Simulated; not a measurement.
**CH3BO2Si: trial inputs and their diagnosis**

Aim: try 3 inputs for CH3BO2Si as typed, read how each ends, and find what has to change.

The runs use an electronic-structure code, Gaussian basis; the settings change from run to run.

**1. The relaxed structure**

The structure was relaxed beforehand with PBE0-D4 in a triple-zeta def2 set.

8 atoms, charge 0, spin multiplicity 1.

Atoms are counted from 1 here; the program's logs count them from 0.

Bond lengths: O1–C2 1.146 Å, C2–B3 1.449 Å, B3–Si4 1.841 Å, B3–H6 1.189 Å, Si4–O5 1.635 Å, Si4–H7 1.486 Å, O5–H8 0.958 Å. Angles: O1–C2–B3 178.2°, C2–B3–Si4 111.5°, C2–B3–H6 123.3°, Si4–B3–H6 125.1°, B3–Si4–O5 123.8°, B3–Si4–H7 126.8°, O5–Si4–H7 109.4°, Si4–O5–H8 118.3°.

As a file:

```xyz
8
charge 0, multiplicity 1
O    -0.0330   -2.0414    1.8855
C     0.3645   -1.0542    1.4595
B     0.8369    0.1900    0.8853
Si   -0.0549    0.5968   -0.6733
O    -1.2309   -0.3377   -1.3188
H     1.6947    0.8514    1.3753
H     0.1588    1.7883   -1.5348
H    -1.6439   -0.0503   -2.1345
```

**2. Try 1**

The input, in.yaml:

```yaml
crystal:
  periodic: [false, false, false]
  atoms:
    - {symbol: O, position_ang: [0.039004, -1.855685, 1.975339]}
    - {symbol: C, position_ang: [0.474403, -0.967183, 1.417236]}
    - {symbol: B, position_ang: [0.911725, 0.109650, 0.908087]}
    - {symbol: Si, position_ang: [-0.040766, 0.616757, -0.694794]}
    - {symbol: O, position_ang: [-1.345083, -0.252395, -1.167517]}
    - {symbol: H, position_ang: [1.740623, 0.627914, 1.464628]}
    - {symbol: H, position_ang: [0.150236, 1.701939, -1.513896]}
    - {symbol: H, position_ang: [-1.608886, 0.131231, -2.262899]}
basis:
  gaussian: {orbitals: cc-pVTZ-DK, point_charges: [{charge: 1.00, position_ang: [5.351, 0.794, -0.851]}]}
total_charge: -1
magnetization: {spin_polarized: true, initial_magnetization: 1}
hamiltonian: {xc: {name: SPW92}}
relax: {f_tol: 0.001, max_steps: 2}
```

Started as:

```console
> dft run in.yaml --threads 2 --pin off --events-out ev --progress --plain --max-ram 4352MiB
```

What it wrote:

```text
Functional definition: SPW92
  name "SPW92"
  cite "Dirac, Proc. Camb. Phil. Soc. 26, 376 (1930) doi:10.1017/S0305004100016108"
  cite "Slater, Phys. Rev. 81, 385 (1951) doi:10.1103/PhysRev.81.385"
  cite "Perdew & Wang, Phys. Rev. B 45, 13244 (1992) doi:10.1103/PhysRevB.45.13244"
  exchange = slater_x
  correlation = pw_c
1161 factors; their error is unknown
mean field evaluation 1: about -13666.8755 eV, gradient 4.5e1 eV
mean field evaluation 2: about -13573.7301 eV, gradient 1.0e2 eV
mean field evaluation 4: about -13675.9381 eV, gradient 2.7e1 eV
mean field evaluation 8: about -13679.0067 eV, gradient 2.5e0 eV
mean field evaluation 16: about -13678.9963 eV, gradient 4.1e-3 eV
mean field evaluation 32: about -13678.9963 eV, gradient 1.5e-5 eV
mean field -13678.99625279 eV, -502.6938403333 hartree, gradient 1.5e-5 eV, S^2 0.751769; 6 other end points of the search recorded, 0 dependent functions left out
the calculation of the forces begins
reference -13678.99628674 eV, -502.6938415811 hartree; 23, 22 occupied and 173, 174 virtual orbitals, 1161 factors
relax step   1: F+E_penalty+E_count = -13678.99625279 eV  Δ(F+E_penalty+E_count) = +0.000e0 eV  max|allowed force component| = 6.576e0 eV/Å  Δτ_max = 0.0000 Å  (168 SCF iters, accepted)
these checks for a lower state are left out or cut short: starts, cluster_reference, orbital_swaps, neighbouring_geometries, increment
1161 factors; their error is unknown
mean field evaluation 64: about -13680.1826 eV, gradient 1.2e1 eV
mean field -13680.82895473 eV, -502.7611908875 hartree, gradient 6.8e-5 eV, S^2 0.751982; 0 other end points of the search recorded, 0 dependent functions left out
the calculation of the forces begins
reference -13680.82898771 eV, -502.7611920995 hartree; 23, 22 occupied and 173, 174 virtual orbitals, 1161 factors
relax step   2: F+E_penalty+E_count = -13680.82895473 eV  Δ(F+E_penalty+E_count) = -1.833e0 eV  max|allowed force component| = 2.810e0 eV/Å  Δτ_max = 0.1948 Å  (42 SCF iters, accepted)
Error: geometry relaxation did not converge after 2 steps: max|allowed force component| = 2.81e0 eV/Å (threshold 1.0e-3). Raise `relax.max_steps` over both its present limit and 2, loosen `relax.f_tol`, or start from a geometry closer to equilibrium. Where this run's directory can be resumed (`checkpoint.write`), a resume goes on for up to `relax.max_steps` more
```

Wall time 5.5 s (2 threads of Intel Xeon 6975P-C, shared host); peak memory 0.53 GiB.

**Diagnosis.** It stopped unconverged. The relaxation is allowed too few steps for its threshold. The start was also shaken off the relaxed geometry, so there is far to go. It also asks for charge -1 and multiplicity 2, another species or state than the molecule above. To mend it, raise relax.max_steps, and remove the point charge, and set charge and spin to those of the species named.

**3. Try 2**

The input, in.yaml:

```yaml
crystal:
  periodic: [true, true, true]
  atoms:
    - {symbol: O, position_ang: [-0.032964, -2.041439, 1.885518]}
    - {symbol: C, position_ang: [0.364478, -1.054200, 1.459451]}
    - {symbol: B, position_ang: [0.836936, 0.190016, 0.885315]}
    - {symbol: Si, position_ang: [-0.054914, 0.596825, -0.673253]}
    - {symbol: O, position_ang: [-1.230876, -0.337700, -1.318849]}
    - {symbol: H, position_ang: [1.694701, 0.851355, 1.375280]}
    - {symbol: H, position_ang: [0.158809, 1.788282, -1.534787]}
    - {symbol: H, position_ang: [-1.643870, -0.050340, -2.134475]}
basis:
  gaussian: {orbitals: "6-31G*", fitting: {mean_field: def2-universal-jkfit}}
magnetization: {spin_polarized: true, initial_magnetization: 0}
hamiltonian: {xc: {name: CAM-B3LYP}}
```

Launched as before.

What it wrote:

```text
Error: YAML parse error: error: line 2 column 3: crystal: missing field `lattice` (a structure is typed as `lattice` and `atoms`, a molecule's as `atoms` in Å alone, or read from a run's directory, `checkpoint`)
 --> <input>:2:3
  |
1 | crystal:
2 |   periodic: [true, true, true]
  |   ^ crystal: missing field `lattice` (a structure is typed as `lattice` and `atoms`, a molecule's as `atoms` in Å alone, or read from a run's directory, `checkpoint`)
3 |   atoms:
4 |     - {symbol: O, position_ang: [-0.032964, -2.041439, 1.885518]}
  |
```

It took 0.05 s on 2 threads of Intel Xeon 6975P-C, shared host.

What is wrong: Refused before any calculation. The molecule is marked periodic without a cell. Cure: set periodic to false, or give a lattice.

**4. Try 3**

The input, in.yaml:

```yaml
crystal:
  periodic: [false, false, false]
  atoms:
    - {symbol: O, position_ang: [0.830799, -5.082038, 3.779517]}
    - {symbol: C, position_ang: [0.922048, -2.389490, 3.507369]}
    - {symbol: B, position_ang: [1.556280, 0.541617, 1.483538]}
    - {symbol: Si, position_ang: [0.223561, 1.407917, -1.446493]}
    - {symbol: O, position_ang: [-3.172573, -0.303335, -2.755601]}
    - {symbol: H, position_ang: [3.874582, 1.370740, 3.370037]}
    - {symbol: H, position_ang: [0.657012, 4.345309, -2.892248]}
    - {symbol: H, position_ang: [-3.556747, -0.650992, -4.536897]}
basis:
  gaussian: {orbitals: "6-31G*"}
hamiltonian: {xc: {name: B2PLYP}}
accuracy: high
scf: {lower_state_search: off}
```

Launched as before.

What it wrote (excerpt; [...] marks lines left out):

```text
Functional definition: B2PLYP
  name "B2PLYP"
  cite "Grimme, J. Chem. Phys. 124, 034108 (2006) doi:10.1063/1.2148954"
  cite "Becke, Phys. Rev. A 38, 3098 (1988) doi:10.1103/PhysRevA.38.3098"
  cite "Lee, Yang & Parr, Phys. Rev. B 37, 785 (1988) doi:10.1103/PhysRevB.37.785"
[...]
1499 factors; integrals over basis functions are off by at most 1.6e-8 eV
[...]
mean field -13678.95388548 eV, -502.6922833633 hartree, gradient 2.6e-8 eV, S^2 0.000000; 0 other end points of the search recorded, 0 dependent functions left out
9 core orbitals not correlated: weight in the atoms' cores, before any rotation towards them, 1.000 or more for the frozen orbitals, at most 0.000 for the correlated occupied ones
reference -13678.95392429 eV, -502.6922847895 hartree; 13, 13 occupied and 63, 63 virtual orbitals, 1499 factors
second order -30.42868242 eV of doubles, -0.00000000 eV of singles
Total energy: -13687.16966854 eV, -502.9942078220 hartree
Checks for a lower state left out: stability, starts, cluster_reference, orbital_swaps, neighbouring_geometries, increment
```

Run time: 1.7 s. Hardware: 2 threads of Intel Xeon 6975P-C, shared host.

**Diagnosis.** The run converged, but a converged run isn't a right one. The geometry is stretched to more than twice its size. The shortest distance is 1.86 Å (O5–H8), against 0.96 Å in the relaxed molecule. Its coordinates are also moved off the relaxed structure. Its energy is no property of the relaxed molecule. Cure: use the relaxed coordinates.

**5. How the tries ended**

```
try             level          ended                                                      cause    time
  1  SPW92/cc-pVTZ-DK  not converged  the relaxation is allowed too few steps for its threshold   5.5 s
  2  CAM-B3LYP/6-31G*        refused             the molecule is marked periodic without a cell  0.05 s
  3     B2PLYP/6-31G*      converged      the geometry is stretched to more than twice its size   1.7 s
```

1 not converged, 1 refused, 1 converged. A refusal costs next to no computing time. The dangerous case is the input that converges on a wrong geometry, charge, spin, basis or grid: often only a look at the input shows it.
